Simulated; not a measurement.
**CuCl: response to strain**

Aim: deform CuCl (zz strain of +2 %) and compute stress, forces and field gradients with LAPW, PAW and all-electron datasets made for the crystal.

Program: an electronic-structure code. Level of theory: DFT PBE, scalar-relativistic. These are calculated values, not measurements.

### 1 The starting structure

The structure is cubic, space group F-43m (No. 216). The conventional cell has a = 5.420 Å, b = 5.420 Å, c = 5.420 Å, α = 90.00°, β = 90.00°, γ = 90.00°. Around Cu (site symmetry -43m) lie 4 Cl at 2.35 Å. Cl (site symmetry -43m) is surrounded by 4 Cu at 2.35 Å.

Structure file:

```
CELL_PARAMETERS angstrom
0.00000 2.71010 2.71010
2.71010 0.00000 2.71010
2.71010 2.71010 0.00000
ATOMIC_POSITIONS crystal
Cu 0.00000 0.00000 0.00000
Cl 0.75000 0.75000 0.75000
```

Atoms are numbered in the order of the input: Cu1, Cl2.

### 2 The deformed structure

Space group F-43m before, I-4m2 after.

### 3 LAPW, all electrons

Contents of input.yaml:

```yaml
crystal:
  lattice:
    - [0.0, 2.7101, 2.764302]
    - [2.7101, 0.0, 2.764302]
    - [2.7101, 2.7101, 0.0]
  atoms:
    - { symbol: Cu, position: [0.0, 0.0, 0.0] }
    - { symbol: Cl, position: [0.75, 0.75, 0.75] }
kpoints:
  mp_grid: { grid: [11, 11, 11] }
  band_path:
    path:
      - [0.0, 0.0, 0.0]
      - [0.5, 0.0, 0.5]
      - [0.75, 0.25, 0.5]
      - [0.5, 0.5, 0.5]
      - [0.0, 0.0, 0.0]
      - [0.5, 0.5, 0.0]
      - [0.6298539023, 0.6298539023, 0.2597078047]
      - [0.3701460977, 0.3701460977, 0.7402921953]
      - [0.0, 0.0, 0.0]
    npoints: 5
scf:
  occupations: { method: fermi_dirac, width: 0.03 }
hamiltonian:
  xc: pbe
  pseudopotentials: { kind: all_electron, lapw: { basis_error: 0.00025 } }
output:
  forces: true
  stress: true
  eigenvalues: true
```

Command:

```console
dft run input.yaml --threads 1 --pin off --max-ram 3072MiB --backend cpu --events-out ev --progress --plain --runs-dir out
```

The program printed:

```text
LAPW: plane waves up to 9.248 Å⁻¹, error target 2.5e-4 eV per atom; small_component_spin mean_spin; Cl in spheres of 1.060 Å, 15 of its electrons in bands, Dirac shells []; Cu in spheres of 1.303 Å, 19 of its electrons in bands, Dirac shells []
Engine: dft
Pseudopotentials: kind: all_electron
Pseudopotential: Cu, LAPW, valence charge 19, Koelling and Harmon's equation, gaussian nucleus
Pseudopotential: Cl, LAPW, valence charge 15, Koelling and Harmon's equation, gaussian nucleus
Functional definition: PBE
  parameter kappa = 0.804
  parameter beta = 0.06672455060314922
  exchange = pbe_x(kappa = kappa, mu = beta*pi^2/3)
  correlation = pbe_c(beta = beta)
Crystal: 2 atoms, lattice volume = 40.606 Å³
Basis set: ecut = 325.821070091397 eV, 533 PW (Γ), exchange–correlation at level 2
Bands: 21, of which v1, the nominal top of the filled ones, is band 17 counted from 1 (16 counted from 0)
Symmetry: 8 space group operations
Space group: I-4m2 (ITA 119), of the structure as read, at distance tolerance 3.4e-5 Å
k-points: 126 of 1331 (time reversal used)
Non-local potential: Cu, projectors of the file, none
Non-local potential: Cl, projectors of the file, none
Initial density: superposition of atomic densities (chi_scale 0.1, normalization cell, long waves kept (reshape's long-wave potential 0.00 eV rms))
Initial wavefunctions: plane waves of lowest kinetic energy (no species holds an atomic orbital)
Functional: x = pbe(κ = 0.804, μ = 0.2195149727645171), c = pbe(β = 0.06672455060314922)
iter 1 solved again at ethr=9.80e-4 eV; its pass at ethr=1.00e-1 eV (dr2=3.33e-1 eV) is discarded
SCF iter   1: F=—  HF=-57593.288051 eV  |F-HF|=—  |Δ(HF+E_count)|=         —  Δρ=2.35e-2  dr2=3.35e-1  ethr=9.80e-4  ⟨swp⟩=2.0  Hψ=18156  notcnv=0
preconditioner: auto → none  [insulator: Δε(μ)=0.226 eV  Ē_g=9.929 eV  σ=0.030 eV  W_gap=0.91  n_scr=14 (ndim 8)  ℏωp=24.7 eV  f_vac=0.189  D(μ)=0.05/eV (n_scr^D=0)  ε∞_Penn≈7.2]
SCF iter   2: F=—  HF=-57593.445025 eV  |F-HF|=—  |Δ(HF+E_count)|=   1.57e-1  Δρ=1.39e-2  dr2=1.11e-1  ethr=9.80e-4  ⟨swp⟩=3.0  Hψ=9162  notcnv=0
SCF iter   3: F=—  HF=-57593.083802 eV  |F-HF|=—  |Δ(HF+E_count)|=   3.61e-1  Δρ=6.01e-3  dr2=1.22e-2  ethr=3.26e-4  ⟨swp⟩=3.0  Hψ=8875  notcnv=0
SCF iter   4: F=—  HF=-57593.080467 eV  |F-HF|=—  |Δ(HF+E_count)|=         —  Δρ=2.22e-3  dr2=1.55e-3  ethr=3.60e-5  ⟨swp⟩=2.0  Hψ=8065  notcnv=0
the basis was enlarged: its passes take 1.9 MiB over the memory plan, 1 of 1 planned eigensolver slots
iter 5 solved again at ethr=1.52e-7 eV; its pass at ethr=4.56e-6 eV (dr2=5.16e-5 eV) is discarded
SCF iter   5: F=—  HF=-57593.080667 eV  |F-HF|=—  |Δ(HF+E_count)|=   2.00e-4  Δρ=2.82e-4  dr2=5.18e-5  ethr=1.52e-7  ⟨swp⟩=2.0  Hψ=13416  notcnv=0
SCF iter   6: F=—  HF=-57593.080628 eV  |F-HF|=—  |Δ(HF+E_count)|=   3.87e-5  Δρ=9.73e-5  dr2=4.90e-6  ethr=1.52e-7  ⟨swp⟩=2.1  Hψ=7578  notcnv=0
SCF iter   7: F=—  HF=-57593.080630 eV  |F-HF|=—  |Δ(HF+E_count)|=   1.91e-6  Δρ=1.55e-5  dr2=1.05e-7  ethr=1.44e-8  ⟨swp⟩=3.0  Hψ=7991  notcnv=0
SCF iter   8: F=-57593.080630 eV  HF=-57593.080630 eV  |F-HF|=8.59e-10  |Δ(HF+E_count)|=   1.95e-7  Δρ=8.74e-7  dr2=2.35e-10  ethr=3.08e-10  ⟨swp⟩=3.0  Hψ=8535  notcnv=0
SCF 1 converged in 8 iterations: F = -57593.080630 eV  dr2 = 2.35e-10
NSCF: frozen V_eff on 41 k-points
SCF converged after 8 iterations
Free energy (F): -57593.080630 eV
Harris-Foulkes:  -57593.080630 eV  (|F-HF|=8.59e-10)
Internal energy: -57593.080629 eV  (E = F + TS)
E sigma→0 (E₀):  -57593.080630 eV
Entropy (-TS):   -0.000001 eV (-0.000 meV/atom)
Fermi energy:    7.649681 eV
--- Per-component energies (eV) ---
  E_band       = -2072.039656
  E_kinetic    = 58430.789072
  E_xc         = -2608.925530
  E_electrostatic = -113414.944172  (all electrons and nuclei)
  E_smearing   = -0.000001  (= −TS)
  E_closure    = 0.000000  (closes the sum)
  E_atoms      = -57586.759004  (free atoms, spherical and without spin; not in F)
  Σ components = -57593.080630   (vs F -57593.080630, Δ=0.00e0)
  Basis errors (estimates in eV, not in F): energy 1.1e-4 per atom: plane waves 1.0e-4 (6.0e-5 summed), levels above the bands 6.4e-120, relativity 6.8e-9, radial functions 9.8e-6, core shells 2.1e-11; eigenvalues (radial functions only) 3.0e-7; not estimated: angular momenta, meshes, grids; target (lapw.basis_error) 2.5e-4; muffin-tin radii Cl 1.060 Å, Cu 1.303 Å
--- Forces (eV/Å), atoms counted from 1 ---
  atom   1  Cu    -0.00000000     0.00000000     0.00000000
  atom   2  Cl     0.00000000    -0.00000000    -0.00000000
  max |Σ_I F_I| component: 5.55e-17 eV/Å
--- Stress (GPa, compression-positive) ---
       -0.708146       0.000000      -0.000000
        0.000000      -0.708146      -0.000000
       -0.000000      -0.000000      -0.972349
  P = ⅓ Tr σ = -0.7962 GPa (-7.962 kbar)
--- Band table (eV; the first three rows and the last of 126) ---
  k-point 0: bands = ["-240.2231", "-179.1465", "-179.1430", "-179.1430", "-103.6215", "-61.0521", "-61.0521", "-61.0492", "-9.5419", "2.5159", "2.5484", "2.5484", "5.9468", "5.9713", "7.3479", "7.3729", "7.3729", "7.8616", "14.0058", "14.0375", "14.0375"]
  k-point 1: bands = ["-240.2231", "-179.1465", "-179.1430", "-179.1430", "-103.6215", "-61.0521", "-61.0521", "-61.0492", "-9.5108", "2.3717", "2.5280", "2.5520", "5.9426", "5.9654", "7.1308", "7.3210", "7.3354", "8.2612", "13.8215", "14.1211", "14.1495"]
  k-point 2: bands = ["-240.2231", "-179.1465", "-179.1430", "-179.1430", "-103.6214", "-61.0522", "-61.0521", "-61.0492", "-9.4255", "1.9726", "2.5259", "2.5610", "5.9385", "5.9563", "6.8088", "7.2220", "7.2334", "8.9715", "13.4658", "14.3465", "14.4038"]
  k-point 125: bands = ["-240.2231", "-179.1465", "-179.1430", "-179.1430", "-103.6214", "-61.0523", "-61.0523", "-61.0496", "-8.9996", "0.9334", "2.3508", "2.4570", "5.8111", "6.0148", "6.1142", "6.3612", "6.3622", "11.0200", "11.9423", "15.7428", "17.7618"]
```

Wall time 1.8 min (1 thread of Arm Neoverse N1, shared host); peak memory 0.52 GiB.

Read from it: pressure -0.80 GPa; gap 0.49 eV, direct at Γ.

### 4 Frozen-core PAW

Contents of input.yaml:

```yaml
crystal:
  lattice:
    - [0.0, 2.7101, 2.764302]
    - [2.7101, 0.0, 2.764302]
    - [2.7101, 2.7101, 0.0]
  atoms:
    - { symbol: Cu, position: [0.0, 0.0, 0.0] }
    - { symbol: Cl, position: [0.75, 0.75, 0.75] }
kpoints:
  mp_grid: { grid: [11, 11, 11] }
scf:
  occupations: { method: fermi_dirac, width: 0.03 }
hamiltonian:
  xc: pbe
  pseudopotentials: { kind: paw }
output:
  forces: true
  stress: true
  eigenvalues: true
  efg: { contact_densities: true }
  write_density: true
  write_potential: true
  elf: true
  volumetric_format: npy
```

Command:

```console
dft run input.yaml --threads 1 --pin off --max-ram 3072MiB --backend cpu --events-out ev --progress --plain --runs-dir out
```

The program printed:

```text
[... 1 set-up line as earlier in the session ...]
Pseudopotentials: kind: paw
Pseudopotential: Cu, paw, valence charge 19, recommended cutoff 420 eV (normal)
Pseudopotential: Cl, paw, valence charge 7, recommended cutoff 420 eV (normal)
[... 5 set-up lines as earlier in the session ...]
Crystal: 2 atoms, lattice volume = 40.606 Å³
Basis set: ecut = 420 eV, 805 PW (Γ), exchange–correlation on 54×54×54 points (8 copies of the dense FFT grid, shifted against one another)
Bands: 17, of which v1, the nominal top of the filled ones, is band 13 counted from 1 (12 counted from 0)
[... 2 set-up lines as earlier in the session ...]
k-points: 126 of 1331 (time reversal used)
Non-local potential: Cu, projectors of the file, l = 0: 3, l = 1: 2, l = 2: 3, l = 3: 1
Non-local potential: Cl, projectors of the file, l = 0: 2, l = 1: 2, l = 2: 2
PAW form: soft (Blöchl's): semilocal exchange-correlation on the pseudo side does not see the compensation charge
PAW one-centre angular grid: Cu, 590 points (default); XC on 64 Gauss nodes
PAW one-centre angular grid: Cl, 110 points (default); XC on 64 Gauss nodes
Initial density: superposition of atomic densities (neutral atoms: chi_scale 0, normalization atom), corrected by the library's trained network
Initial wavefunctions: pseudopotential atomic-orbital guess
[... 1 set-up line as earlier in the session ...]
SCF iter   1: F=—  HF=-7705.428205 eV  |F-HF|=—  |Δ(HF+E_count)|=         —  Δρ=7.95e-4  dr2=1.18e-4  ethr=1.77e-3  ⟨swp⟩=6.0  Hψ=11078  notcnv=0
preconditioner: auto → none  [insulator: Δε(μ)=0.491 eV  Ē_g=10.285 eV  σ=0.030 eV  W_gap=1.00  n_scr=14 (ndim 8)  ℏωp=24.7 eV  f_vac=0.152  D(μ)=0.00/eV (n_scr^D=0)  ε∞_Penn≈6.8]
SCF iter   2: F=—  HF=-7705.428582 eV  |F-HF|=—  |Δ(HF+E_count)|=   3.77e-4  Δρ=9.42e-4  dr2=2.22e-4  ethr=4.54e-7  ⟨swp⟩=3.0  Hψ=5699  notcnv=0
SCF iter   3: F=—  HF=-7705.428543 eV  |F-HF|=—  |Δ(HF+E_count)|=   3.94e-5  Δρ=3.03e-4  dr2=1.94e-5  ethr=4.54e-7  ⟨swp⟩=2.2  Hψ=3639  notcnv=0
SCF iter   4: F=—  HF=-7705.428558 eV  |F-HF|=—  |Δ(HF+E_count)|=   1.46e-5  Δρ=1.50e-4  dr2=6.04e-6  ethr=7.48e-8  ⟨swp⟩=2.0  Hψ=3178  notcnv=0
SCF iter   5: F=—  HF=-7705.428558 eV  |F-HF|=—  |Δ(HF+E_count)|=   6.15e-8  Δρ=9.44e-5  dr2=2.03e-6  ethr=2.32e-8  ⟨swp⟩=2.1  Hψ=2623  notcnv=0
SCF iter   6: F=—  HF=-7705.428557 eV  |F-HF|=—  |Δ(HF+E_count)|=   2.68e-7  Δρ=3.94e-5  dr2=3.46e-7  ethr=7.79e-9  ⟨swp⟩=2.3  Hψ=2968  notcnv=0
SCF iter   7: F=-7705.428557 eV  HF=-7705.428557 eV  |F-HF|=1.27e-11  |Δ(HF+E_count)|=   5.56e-8  Δρ=9.29e-7  dr2=3.38e-10  ethr=3.85e-10  ⟨swp⟩=6.0  Hψ=13078  notcnv=0
SCF 1 converged in 7 iterations: F = -7705.428557 eV  dr2 = 3.38e-10
SCF converged after 7 iterations
Free energy (F): -7705.428557 eV
Harris-Foulkes:  -7705.428557 eV  (|F-HF|=1.27e-11)
Internal energy: -7705.428557 eV  (E = F + TS)
E sigma→0 (E₀):  -7705.428557 eV
Entropy (-TS):   -0.000001 eV (-0.000 meV/atom)
Fermi energy:    7.331489 eV
--- Per-component energies (eV) ---
  E_band       = -524.998776
  E_kinetic    = 461.586594
  E_local      = -5908.401373  (includes V_loc(G=0)·N_el)
  E_nonlocal   = 437.162826
  E_hartree    = 2598.554076
  E_xc         = -193.663302
  E_vxc        = -233.597507  (∫ρ·V_xc dr)
  E_paw        = -2338.510669  (= ΣΔE_a)
  E_vpaw       = -478.858910  (= ΣTr[D̂ρ^β])
  E_aug_tail   = 0.000371  (compensation charges beyond the density's cutoff)
  E_ewald      = -2762.157080
  E_smearing   = -0.000001  (= −TS)
  E_closure    = 0.000000  (closes the sum)
  Σ components = -7705.428557   (vs F -7705.428557, Δ=0.00e0)
--- Forces (eV/Å), atoms counted from 1 ---
  atom   1  Cu    -0.00000000    -0.00000000    -0.00000000
  atom   2  Cl    -0.00000000     0.00000000    -0.00000000
  max |Σ_I F_I| component: 2.08e-16 eV/Å
--- Stress (GPa, compression-positive) ---
       -0.740920       0.000000      -0.000000
       -0.000000      -0.740920      -0.000000
       -0.000000      -0.000000      -1.006722
  P = ⅓ Tr σ = -0.8295 GPa (-8.295 kbar)
--- PAW observables at the nuclei: V_zz in 10²¹ V/m², potentials from the cell's mean, atoms counted from 1 ---
  atom   1  Cu V_zz =    -0.186520   η = 0.0000   by run symmetry: allowed
            electrostatic potential = -3753.973810 V   contact ρ = 147534.804829 e/Å³
  atom   2  Cl V_zz =    +0.452464   η = 0.0000   by run symmetry: allowed
            electrostatic potential = -1774.273437 V   contact ρ = 24094.675235 e/Å³
--- Band table (eV; the first three rows and the last of 126) ---
  k-point 0: bands = ["-103.9388", "-61.3694", "-61.3694", "-61.3662", "-9.8610", "2.1987", "2.2313", "2.2313", "5.6281", "5.6524", "7.0298", "7.0550", "7.0550", "7.5432", "13.6852", "13.7168", "13.7168"]
  k-point 1: bands = ["-103.9388", "-61.3694", "-61.3694", "-61.3662", "-9.8298", "2.0545", "2.2108", "2.2349", "5.6239", "5.6465", "6.8124", "7.0029", "7.0174", "7.9430", "13.5013", "13.8004", "13.8287"]
  k-point 2: bands = ["-103.9388", "-61.3695", "-61.3694", "-61.3663", "-9.7444", "1.6551", "2.2086", "2.2437", "5.6197", "5.6374", "6.4901", "6.9038", "6.9153", "8.6531", "13.1466", "14.0257", "14.0828"]
  k-point 125: bands = ["-103.9388", "-61.3695", "-61.3695", "-61.3666", "-9.3177", "0.6154", "2.0324", "2.1386", "5.4921", "5.6961", "5.7952", "6.0423", "6.0434", "10.7024", "11.6238", "15.4253", "17.4384"]
```

It took 20 s on 1 thread of Arm Neoverse N1, shared host; peak memory 0.41 GiB.

Read from it: pressure -0.83 GPa; gap on the k mesh 0.49 eV (an odd mesh misses the zone boundary); Vzz Cu1 -0.19 (η = 0.00), Cl2 0.45 (η = 0.00) (10²¹ V/m²).

The fields are shown in the conventional cell of this run's space group, carried over from its grid by interpolation.

Density in a lattice plane of the grid's cell (edges 3.83 and 5.53 Å, at 0.000 of the third edge), which holds Cu and Cl.

Values in e/Å³, 12 rows by 8 columns:
```
12.90  3.04  0.39  0.54  0.74  0.54  0.38  3.01
 0.57  0.36  0.54  1.53  1.59  1.53  0.54  0.35
 0.09  0.16  0.64  1.62 -0.25  1.62  0.64  0.16
 0.04  0.09  0.40  1.41  1.59  1.41  0.40  0.09
 0.02  0.04  0.15  0.47  0.74  0.47  0.15  0.04
 0.01  0.02  0.05  0.10  0.14  0.10  0.05  0.02
 0.02  0.02  0.02  0.03  0.04  0.03  0.02  0.02
 0.04  0.03  0.02  0.02  0.02  0.02  0.02  0.03
 0.09  0.07  0.04  0.02  0.01  0.02  0.04  0.07
 0.57  0.29  0.09  0.03  0.02  0.03  0.09  0.30
12.90  3.04  0.23  0.06  0.04  0.06  0.24  3.07
70.69 11.58  0.41  0.15  0.13  0.15  0.41 11.58
```
Columns run along the first of these edges and rows up along the second, over one cell in 8 and 12 even steps from the bottom left corner. Atoms in the plane (fractional): Cu at (0.00, 0.00), Cl at (0.50, 0.75).

ELF in the same plane.

Values, 12 rows by 8 columns:
```
0.45 0.22 0.15 0.71 0.82 0.71 0.15 0.22
0.15 0.13 0.63 0.86 0.73 0.86 0.62 0.13
0.09 0.25 0.82 0.75 0.18 0.75 0.82 0.25
0.03 0.23 0.74 0.83 0.73 0.83 0.74 0.23
0.01 0.09 0.47 0.75 0.82 0.75 0.47 0.09
0.00 0.01 0.09 0.28 0.39 0.28 0.09 0.01
0.01 0.01 0.02 0.04 0.06 0.04 0.02 0.01
0.03 0.03 0.02 0.02 0.02 0.02 0.02 0.03
0.09 0.08 0.05 0.02 0.01 0.02 0.05 0.08
0.15 0.15 0.13 0.05 0.02 0.05 0.13 0.15
0.45 0.25 0.16 0.09 0.06 0.09 0.16 0.25
0.93 0.42 0.13 0.21 0.39 0.21 0.13 0.42
```
Columns run along the first of these edges and rows up along the second, over one cell in 8 and 12 even steps from the bottom left corner. Atoms in the plane (fractional): Cu at (0.00, 0.00), Cl at (0.50, 0.75).

Both are smooth fields of the valence electrons: close to the nuclei they are not physical.

Outside the cores ELF peaks at 0.88 in the shell around Cl, 0.7 Å from Cl.

(Part 1 of 2 ends here.)
